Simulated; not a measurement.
# LiPb: a tetragonal deformation path

The task, for LiPb: look for other minima along a tetragonal path.

Method: DFT PBEsol, scalar-relativistic, plane waves, PAW.

**1. The starting structure**

Symmetry: Pm-3m, No. 221, cubic system. The conventional cell has a = 3.522 Å, b = 3.522 Å, c = 3.522 Å, α = 90.00°, β = 90.00°, γ = 90.00°. Li (site symmetry m-3m) has 8 Pb at 3.05 Å as nearest neighbours. Around Pb (site symmetry m-3m) lie 8 Li at 3.05 Å.

Coordinates:

```cif
data_structure
_symmetry_space_group_name_H-M 'P 1'
_symmetry_Int_Tables_number 1
_cell_length_a 3.5220
_cell_length_b 3.5220
_cell_length_c 3.5220
_cell_angle_alpha 90.000
_cell_angle_beta 90.000
_cell_angle_gamma 90.000
_cell_volume 43.69
loop_
_atom_site_label
_atom_site_type_symbol
_atom_site_fract_x
_atom_site_fract_y
_atom_site_fract_z
_atom_site_occupancy
Li1 Li 0.50000 0.50000 0.50000 1
Pb1 Pb 0.00000 0.00000 0.00000 1
```

The cell is taken as given, not relaxed at this level.

**2. Zero of the scan**

Contents of input.yaml:

```yaml
crystal:
  lattice:
    - [3.522, 0.0, 0.0]
    - [0.0, 3.522, 0.0]
    - [0.0, 0.0, 3.522]
  atoms:
    - { symbol: Li, position: [0.5, 0.5, 0.5] }
    - { symbol: Pb, position: [0.0, 0.0, 0.0] }
basis:
  ecutwfc: 420
kpoints:
  mp_grid: { grid: [16, 16, 16] }
hamiltonian:
  xc: pbesol
scf:
  occupations: { method: gaussian, width: 0.15 }
output:
  forces: true
  stress: true
  eigenvalues: true
  write_density: true
  write_potential: true
  elf: true
  volumetric_format: npy
```

Run with:

```console
> dft run input.yaml --threads 1 --pin off --max-ram 1228MiB --backend cpu --events-out ev --progress --plain --runs-dir out
```

Log (excerpt; [...] marks lines left out):

```text
Warning: RAYON_NUM_THREADS=1 ignored (pool sized by the plan → 1); use --threads N
[...]
Pseudopotentials: kind: paw
Pseudopotential: Li, paw, valence charge 3, recommended cutoff 420 eV (normal), Li.paw
Pseudopotential: Pb, paw, valence charge 14, recommended cutoff 420 eV (normal), Pb.paw
Functional definition: PBEsol
[...]
Crystal: 2 atoms, lattice volume = 43.689 Å³
Basis set: ecut = 420 eV, 847 PW (Γ), exchange–correlation on 48×48×48 points (8 copies of the dense FFT grid, shifted against one another)
Bands: 13, of which v1, the nominal top of the filled ones, is band 9 counted from 1 (8 counted from 0)
Symmetry: 48 space group operations
Space group: Pm-3m (ITA 221), of the structure as read, at distance tolerance 3.5e-5 Å
[...]
SCF converged after 7 iterations
Free energy (F): -11958.527198 eV
[...]
E sigma→0 (E₀):  -11958.522943 eV
Entropy (-TS):   -0.008509 eV (-4.254 meV/atom)
Fermi energy:    8.253974 eV
[...]
--- Forces (eV/Å), atoms counted from 1 ---
  atom   1  Li    -0.00000000     0.00000000    -0.00000000
  atom   2  Pb    -0.00000000    -0.00000000     0.00000000
[...]
--- Stress (GPa, compression-positive) ---
       -0.306159      -0.000000       0.000000
       -0.000000      -0.306159       0.000000
        0.000000       0.000000      -0.306159
  P = ⅓ Tr σ = -0.3062 GPa (-3.062 kbar)
--- Band table (eV; the first three rows and the last of 165) ---
  k-point 0: bands = ["-37.7371", "-8.5812", "-8.5812", "-8.3233", "-8.3233", "-8.3233", "-2.3049", "10.5574", "10.5574", "10.5574", "13.8361", "14.7500", "14.7500"]
[...]
```

Run time: 2.8 s. Hardware: 1 thread of an x86-64 CPU, shared host; peak memory 0.4 GiB.

Density in a lattice plane of the grid's cell (edges 3.52 and 3.52 Å, at 0.000 of the third edge), which holds Pb.

Ten even steps from ' ' (0.06 e/Å³) to '@' (10.38 e/Å³):
```
%%##**==::..                          ..::==**##
**++==--::..                          ..::--==++
==----::..                              ..::----
::::....                                  ....::
....                                          ..
                                                
                                                
                                                
                                                
                                                
                                                
                                                
                                                
                                                
....                                          ..
::::....                                  ....::
==----::..                              ..::----
**++==--::..                          ..::--==++
%%##**==::..                          ..::==**##
@@%%##++--....                      ....--++##%%
```
Columns run along the first of these edges and rows up along the second, over one cell in 24 and 20 even steps from the bottom left corner. Atoms in the plane (fractional): Pb at (0.00, 0.00).

ELF in the same plane.

Ten even steps from ' ' (0.00) to '@' (0.40):
```
      ::++%%@@@@%%%%%%######%%%%%%@@@@%%++::    
  ..::==##@@@@@@%%%%%%######%%%%%%@@@@@@##==::..
--==++##@@@@@@@@@@%%%%######%%%%@@@@@@@@@@##++==
####%%@@@@@@@@@@@@%%%%######%%%%@@@@@@@@@@@@%%##
@@@@@@@@@@@@@@@@@@%%##########%%@@@@@@@@@@@@@@@@
@@@@@@@@@@@@@@@@%%%%####**####%%%%@@@@@@@@@@@@@@
%%%%%%%%@@@@%%%%%%####******####%%%%%%@@@@%%%%%%
%%%%%%%%%%%%%%######**********######%%%%%%%%%%%%
################******++++++******##############
##############******++++++++++******############
################******++++++******##############
%%%%%%%%%%%%%%######**********######%%%%%%%%%%%%
%%%%%%%%@@@@%%%%%%####******####%%%%%%@@@@%%%%%%
@@@@@@@@@@@@@@@@%%%%####**####%%%%@@@@@@@@@@@@@@
@@@@@@@@@@@@@@@@@@%%##########%%@@@@@@@@@@@@@@@@
####%%@@@@@@@@@@@@%%%%######%%%%@@@@@@@@@@@@%%##
--==++##@@@@@@@@@@%%%%######%%%%@@@@@@@@@@##++==
  ..::==##@@@@@@%%%%%%######%%%%%%@@@@@@##==::..
      ::++%%@@@@%%%%%%######%%%%%%@@@@%%++::    
      ..==%%@@@@%%%%%%######%%%%%%@@@@%%==..    
```
Columns run along the first of these edges and rows up along the second, over one cell in 24 and 20 even steps from the bottom left corner. Atoms in the plane (fractional): Pb at (0.00, 0.00).

Both are smooth fields of the valence electrons: close to the nuclei they are not physical.

Reference values: F = -11958.5272 eV; pressure -0.31 GPa; largest force 0.000 eV/Å; gap on the mesh none (metal).

**3. Changed: xc lda, lower_state_search standard, dr2_threshold 1.0e-11, ecutwfc left out**

Contents of input.yaml:

```yaml
crystal:
  lattice:
    - [3.522, 0.0, 0.0]
    - [0.0, 3.522, 0.0]
    - [0.0, 0.0, 3.522]
  atoms:
    - { symbol: Li, position: [0.5, 0.5, 0.5] }
    - { symbol: Pb, position: [0.0, 0.0, 0.0] }
kpoints:
  mp_grid: { grid: [16, 16, 16] }
hamiltonian:
  xc: lda
scf:
  occupations: { method: gaussian, width: 0.15 }
  lower_state_search: standard
  convergence: { dr2_threshold: 1.0e-11 }
output:
  forces: true
  eigenvalues: true
  stress: true
```

Run with:

```console
> dft run input.yaml --threads 1 --pin off --max-ram 1228MiB --backend cpu --events-out ev --progress --plain --runs-dir out
```

Log (excerpt; [...] marks lines left out):

```text
Warning: RAYON_NUM_THREADS=1 ignored (pool sized by the plan → 1); use --threads N
[...]
Pseudopotentials: kind: paw
Pseudopotential: Li, paw, valence charge 3, recommended cutoff 420 eV (normal), Li.paw
Pseudopotential: Pb, paw, valence charge 14, recommended cutoff 420 eV (normal), Pb.paw
Functional definition: SPW92
[...]
Crystal: 2 atoms, lattice volume = 43.689 Å³
Basis set: ecut = 420 eV, 847 PW (Γ)
[...]
  atom   1  Li     0.00000000     0.00000000    -0.00000000
  atom   2  Pb    -0.00000000     0.00000000    -0.00000000
[...]
--- Stress (GPa, compression-positive) ---
       -1.888782       0.000000       0.000000
        0.000000      -1.888782       0.000000
        0.000000       0.000000      -1.888782
  P = ⅓ Tr σ = -1.8888 GPa (-18.888 kbar)
--- Band table (eV; the first three rows and the last of 165) ---
  k-point 0: bands = ["-37.5731", "-8.7202", "-8.7202", "-8.4612", "-8.4612", "-8.4612", "-2.5047", "10.3478", "10.3478", "10.3478", "13.6710", "14.6904", "14.6904"]
[...]
```

Wall time 2 s (1 thread of an x86-64 CPU, shared host); peak memory 0.41 GiB.

```tsv
run	ending	energy change	pressure (GPa)	gap (eV)	force (eV/Å)	cycles	time
step 2	converged	-	-0.3	0.00	0.00	7	2.8 s
variant	converged	not comparable	-1.9	0.00	0.00	8	2 s
```

After a change of functional the difference of the totals has no physical meaning; the pressure goes from -0.3 to -1.9 GPa. The search for lower states changed too.

**4. Next: a tetragonal deformation path**

At fixed volume and fractional coordinates, lengths along (0.000, 0.000, 1.000) are scaled against those across it; ρ is that ratio over its starting value.

**5. At ρ = 0.707**

input.yaml, as its differences from that of step 2:

```diff
@@ -2,5 +2,5 @@
   lattice:
-    - [3.522, 0.0, 0.0]
-    - [0.0, 3.522, 0.0]
-    - [0.0, 0.0, 3.522]
+    - [3.9535103525, 0.0, 0.0]
+    - [0.0, 3.9535103525, 0.0]
+    - [0.0, 0.0, 2.7951318192]
   atoms:
@@ -20,5 +20 @@
   eigenvalues: true
-  write_density: true
-  write_potential: true
-  elf: true
-  volumetric_format: npy
```

Run with:

```console
> dft run input.yaml --threads 1 --pin off --max-ram 1228MiB --backend cpu --events-out ev --progress --plain --runs-dir out
```

Log (excerpt; [...] marks lines left out):

```text
Warning: RAYON_NUM_THREADS=1 ignored (pool sized by the plan → 1); use --threads N
[...]
Pseudopotentials: kind: paw
Pseudopotential: Li, paw, valence charge 3, recommended cutoff 420 eV (normal), Li.paw
Pseudopotential: Pb, paw, valence charge 14, recommended cutoff 420 eV (normal), Pb.paw
Functional definition: PBEsol
[...]
Crystal: 2 atoms, lattice volume = 43.689 Å³
[...]
  atom   1  Li     0.00000000    -0.00000000     0.00000000
  atom   2  Pb     0.00000000    -0.00000000     0.00000000
[...]
--- Stress (GPa, compression-positive) ---
       -2.311731       0.000000       0.000000
        0.000000      -2.311731       0.000000
        0.000000       0.000000      18.921835
  P = ⅓ Tr σ = 4.7661 GPa (47.661 kbar)
--- Band table (eV; the first three rows and the last of 405) ---
  k-point 0: bands = ["-37.7763", "-9.5162", "-8.5559", "-8.4845", "-8.2316", "-8.2316", "-2.7578", "8.1755", "8.1755", "11.1412", "12.8218", "17.3466", "17.6232"]
[...]
```

Wall time 5.3 s (1 thread of an x86-64 CPU, shared host); peak memory 0.53 GiB.

**6. Variant: occupations.method tetrahedron_uncorrected, width left out**

input.yaml, as its differences from that of step 5:

```diff
@@ -15,6 +15,6 @@
 scf:
-  occupations: { method: gaussian, width: 0.15 }
+  occupations: { method: tetrahedron_uncorrected }
 output:
   forces: true
+  eigenvalues: true
   stress: true
-  eigenvalues: true
```

Run with:

```console
> dft run input.yaml --threads 1 --pin off --max-ram 1228MiB --backend cpu --events-out ev --progress --plain --runs-dir out
```

Log (excerpt; [...] marks lines left out):

```text
Warning: RAYON_NUM_THREADS=1 ignored (pool sized by the plan → 1); use --threads N
[...]
Pseudopotentials: kind: paw
Pseudopotential: Li, paw, valence charge 3, recommended cutoff 420 eV (normal), Li.paw
Pseudopotential: Pb, paw, valence charge 14, recommended cutoff 420 eV (normal), Pb.paw
Functional definition: PBEsol
[...]
Crystal: 2 atoms, lattice volume = 43.689 Å³
[...]
  atom   1  Li     0.00000000     0.00000000     0.00000000
  atom   2  Pb     0.00000000    -0.00000000     0.00000000
[...]
--- Stress (GPa, compression-positive) ---
       -2.283121       0.000000       0.000000
        0.000000      -2.283121       0.000000
        0.000000       0.000000      18.807833
  P = ⅓ Tr σ = 4.7472 GPa (47.472 kbar)
--- Band table (eV; the first three rows and the last of 405) ---
  k-point 0: bands = ["-37.7676", "-9.5316", "-8.5642", "-8.4926", "-8.2444", "-8.2444", "-2.7637", "8.1728", "8.1728", "11.1422", "12.8217", "17.3436", "17.6234"]
[...]
```

Run time: 5.5 s. Hardware: 1 thread of an x86-64 CPU, shared host; peak memory 0.52 GiB.

```tsv
run	ending	energy change	pressure (GPa)	gap (eV)	force (eV/Å)	cycles	time
step 5	converged	0	4.8	0.00	0.00	6	5.3 s
variant	converged	+27.7 meV/atom (σ→0)	4.7	0.00	0.00	6	5.5 s
```

Changing the smearing moves the energy by +27.7 meV/atom (σ→0 values).

**7. At ρ = 1.414**

input.yaml, as its differences from that of step 5:

```diff
@@ -2,5 +2,5 @@
   lattice:
-    - [3.9535103525, 0.0, 0.0]
-    - [0.0, 3.9535103525, 0.0]
-    - [0.0, 0.0, 2.7951318192]
+    - [3.1379032463, 0.0, 0.0]
+    - [0.0, 3.1379032463, 0.0]
+    - [0.0, 0.0, 4.4369951903]
   atoms:
@@ -20 +20,5 @@
   eigenvalues: true
+  write_density: true
+  write_potential: true
+  elf: true
+  volumetric_format: npy
```

Run with:

```console
> dft run input.yaml --threads 1 --pin off --max-ram 1228MiB --backend cpu --events-out ev --progress --plain --runs-dir out
```

Log (excerpt; [...] marks lines left out):

```text
Warning: RAYON_NUM_THREADS=1 ignored (pool sized by the plan → 1); use --threads N
[...]
Pseudopotentials: kind: paw
Pseudopotential: Li, paw, valence charge 3, recommended cutoff 420 eV (normal), Li.paw
Pseudopotential: Pb, paw, valence charge 14, recommended cutoff 420 eV (normal), Pb.paw
Functional definition: PBEsol
[...]
Crystal: 2 atoms, lattice volume = 43.689 Å³
[...]
  atom   1  Li     0.00000000     0.00000000     0.00000000
  atom   2  Pb     0.00000000     0.00000000     0.00000000
[...]
--- Stress (GPa, compression-positive) ---
        2.621963       0.000000       0.000000
        0.000000       2.621963       0.000000
        0.000000       0.000000      -0.730875
  P = ⅓ Tr σ = 1.5044 GPa (15.044 kbar)
--- Band table (eV; the first three rows and the last of 405) ---
  k-point 0: bands = ["-37.7624", "-8.9329", "-8.6089", "-8.2752", "-8.2752", "-8.2052", "-2.7272", "6.6474", "10.0928", "13.4567", "13.4567", "17.5518", "17.6253"]
[...]
```

It took 6.8 s on 1 thread of an x86-64 CPU, shared host; peak memory 0.52 GiB.

Density in a lattice plane of the grid's cell (edges 3.14 and 4.44 Å, at 0.000 of the third edge), which holds Pb.

Values in e/Å³, 12 rows by 8 columns:
```
 6.43  3.99  1.14  0.32  0.19  0.32  1.14  3.99
 2.00  1.34  0.52  0.21  0.15  0.21  0.52  1.34
 0.48  0.38  0.22  0.13  0.10  0.13  0.22  0.38
 0.16  0.14  0.11  0.08  0.07  0.08  0.11  0.14
 0.08  0.08  0.07  0.06  0.06  0.06  0.07  0.08
 0.06  0.06  0.06  0.05  0.05  0.05  0.06  0.06
 0.08  0.08  0.07  0.06  0.06  0.06  0.07  0.08
 0.16  0.14  0.11  0.08  0.07  0.08  0.11  0.14
 0.48  0.38  0.22  0.13  0.10  0.13  0.22  0.38
 2.00  1.34  0.52  0.21  0.15  0.21  0.52  1.34
 6.43  3.99  1.14  0.32  0.19  0.32  1.14  3.99
10.39  6.08  1.62  0.39  0.22  0.39  1.62  6.08
```
Columns run along the first of these edges and rows up along the second, over one cell in 8 and 12 even steps from the bottom left corner. Atoms in the plane (fractional): Pb at (0.00, 0.00).

ELF in the same plane.

Values, 12 rows by 8 columns:
```
0.03 0.14 0.39 0.34 0.30 0.34 0.39 0.14
0.33 0.38 0.38 0.37 0.33 0.37 0.38 0.38
0.39 0.39 0.41 0.39 0.35 0.39 0.41 0.39
0.43 0.43 0.42 0.37 0.33 0.37 0.42 0.43
0.35 0.35 0.33 0.29 0.27 0.29 0.33 0.35
0.27 0.27 0.27 0.25 0.22 0.25 0.27 0.27
0.35 0.35 0.33 0.29 0.27 0.29 0.33 0.35
0.43 0.43 0.42 0.37 0.33 0.37 0.42 0.43
0.39 0.39 0.41 0.39 0.35 0.39 0.41 0.39
0.33 0.38 0.38 0.37 0.33 0.37 0.38 0.38
0.03 0.14 0.39 0.34 0.30 0.34 0.39 0.14
0.00 0.04 0.37 0.33 0.30 0.33 0.37 0.04
```
Columns run along the first of these edges and rows up along the second, over one cell in 8 and 12 even steps from the bottom left corner. Atoms in the plane (fractional): Pb at (0.00, 0.00).

Both are smooth fields of the valence electrons: close to the nuclei they are not physical.

**8. Changing settings: occupations.method tetrahedron_uncorrected, dr2_threshold 1.0e-06, width left out**

input.yaml, as its differences from that of step 7:

```diff
@@ -15,10 +15,7 @@
 scf:
-  occupations: { method: gaussian, width: 0.15 }
+  occupations: { method: tetrahedron_uncorrected }
+  convergence: { dr2_threshold: 1.0e-06 }
 output:
   forces: true
+  eigenvalues: true
   stress: true
-  eigenvalues: true
-  write_density: true
-  write_potential: true
-  elf: true
-  volumetric_format: npy
```

Run with:

```console
> dft run input.yaml --threads 1 --pin off --max-ram 1228MiB --backend cpu --events-out ev --progress --plain --runs-dir out
```

Log (excerpt; [...] marks lines left out):

```text
Warning: scf.convergence.dr2_threshold = 1e-6 eV is looser than this run's default, which is 1e-7 eV or tighter. The error in the forces grows as the threshold's square root, so leave the key out unless less accurate forces are enough
Warning: output.stress: scf.convergence.dr2_threshold = 1e-6 eV is looser than the 2e-10 eV advised for a printed stress (1e-10 eV for each atom of the cell: 2). What an SCF threshold leaves in a stress goes as its square root, and in the free energy as the threshold itself, and one [...]
Warning: RAYON_NUM_THREADS=1 ignored (pool sized by the plan → 1); use --threads N
[...]
Pseudopotentials: kind: paw
[...]
SCF converged after 6 iterations
Free energy (F): -11958.388358 eV
[...]
E sigma→0 (E₀):  -11958.388358 eV
Entropy (-TS):   -0.000000 eV (-0.000 meV/atom)
Fermi energy:    8.282964 eV
[...]
--- Forces (eV/Å), atoms counted from 1 ---
  atom   1  Li    -0.00000000    -0.00000000     0.00000000
  atom   2  Pb    -0.00000000     0.00000000     0.00000000
[...]
--- Stress (GPa, compression-positive) ---
        2.874629       0.000000       0.000000
        0.000000       2.874629       0.000000
        0.000000       0.000000      -0.789027
  P = ⅓ Tr σ = 1.6534 GPa (16.534 kbar)
--- Band table (eV; the first three rows and the last of 405) ---
  k-point 0: bands = ["-37.7656", "-8.9284", "-8.6058", "-8.2718", "-8.2718", "-8.2009", "-2.7257", "6.6478", "10.0922", "13.4575", "13.4575", "17.5523", "17.6266"]
[...]
```

It took 4.8 s on 1 thread of an x86-64 CPU, shared host; peak memory 0.52 GiB.

```tsv
run	ending	energy change	pressure (GPa)	gap (eV)	force (eV/Å)	cycles	time
step 7	converged	0	1.5	0.00	0.00	7	6.8 s
variant	converged	+27.6 meV/atom (σ→0)	1.7	0.00	0.00	6	4.8 s
```

Changing the smearing and convergence setting moves the energy by +27.6 meV/atom (σ→0 values).

**9. ρ = 0.850**

input.yaml, as its differences from that of step 7:

```diff
@@ -2,5 +2,5 @@
   lattice:
-    - [3.1379032463, 0.0, 0.0]
-    - [0.0, 3.1379032463, 0.0]
-    - [0.0, 0.0, 4.4369951903]
+    - [3.7180598501, 0.0, 0.0]
+    - [0.0, 3.7180598501, 0.0]
+    - [0.0, 0.0, 3.1603508726]
   atoms:
```

Run with:

```console
> dft run input.yaml --threads 1 --pin off --max-ram 1228MiB --backend cpu --events-out ev --progress --plain --runs-dir out
```

Log (excerpt; [...] marks lines left out):

```text
Warning: RAYON_NUM_THREADS=1 ignored (pool sized by the plan → 1); use --threads N
[...]
Pseudopotentials: kind: paw
Pseudopotential: Li, paw, valence charge 3, recommended cutoff 420 eV (normal), Li.paw
Pseudopotential: Pb, paw, valence charge 14, recommended cutoff 420 eV (normal), Pb.paw
Functional definition: PBEsol
[...]
Crystal: 2 atoms, lattice volume = 43.689 Å³
[...]
  atom   1  Li     0.00000000     0.00000000     0.00000000
  atom   2  Pb    -0.00000000     0.00000000     0.00000000
[...]
--- Stress (GPa, compression-positive) ---
       -1.531848       0.000000       0.000000
        0.000000      -1.531848       0.000000
        0.000000       0.000000       4.783650
  P = ⅓ Tr σ = 0.5733 GPa (5.733 kbar)
--- Band table (eV; the first three rows and the last of 405) ---
  k-point 0: bands = ["-37.7358", "-8.7904", "-8.5173", "-8.3707", "-8.2879", "-8.2879", "-2.4088", "9.3914", "9.3914", "12.6513", "13.3329", "13.7495", "17.3880"]
[...]
```

Run time: 6.8 s. Hardware: 1 thread of an x86-64 CPU, shared host; peak memory 0.51 GiB.

Density in a lattice plane of the grid's cell (edges 3.72 and 3.16 Å, at 0.000 of the third edge), which holds Pb.

Ten even steps from ' ' (0.06 e/Å³) to '@' (10.38 e/Å³):
```
%%##**==::..                          ..::==**##
**++==--::..                          ..::--==++
==----::..                              ..::----
::::....                                  ....::
....                                          ..
                                                
                                                
                                                
                                                
                                                
                                                
                                                
....                                          ..
::::....                                  ....::
==----::..                              ..::----
**++==--::..                          ..::--==++
%%##**==::..                          ..::==**##
@@%%##==::..                          ..::==##%%
```
Columns run along the first of these edges and rows up along the second, over one cell in 24 and 18 even steps from the bottom left corner. Atoms in the plane (fractional): Pb at (0.00, 0.00).

ELF in the same plane.

Ten even steps from '0' (0.00) to '9' (0.40):
```
000369999887778899996300
012479999887778899997421
345799999877677899999754
778999998876667889999987
999999998776667789999999
999988888765556788888999
888888877655555677888888
777777776654445667777777
777777766544444566777777
777777776654445667777777
888888877655555677888888
999988888765556788888999
999999998776667789999999
778999998876667889999987
345799999877677899999754
012479999887778899997421
000369999887778899996300
000259999887778899995200
```
Columns run along the first of these edges and rows up along the second, over one cell in 24 and 18 even steps from the bottom left corner. Atoms in the plane (fractional): Pb at (0.00, 0.00).

Both are smooth fields of the valence electrons: close to the nuclei they are not physical.

[end of part 1 of 2]

Hardware for the timed runs behind this: one thread of Arm Neoverse V1 (where recorded). Some machines were shared with other jobs. The program was a development build.
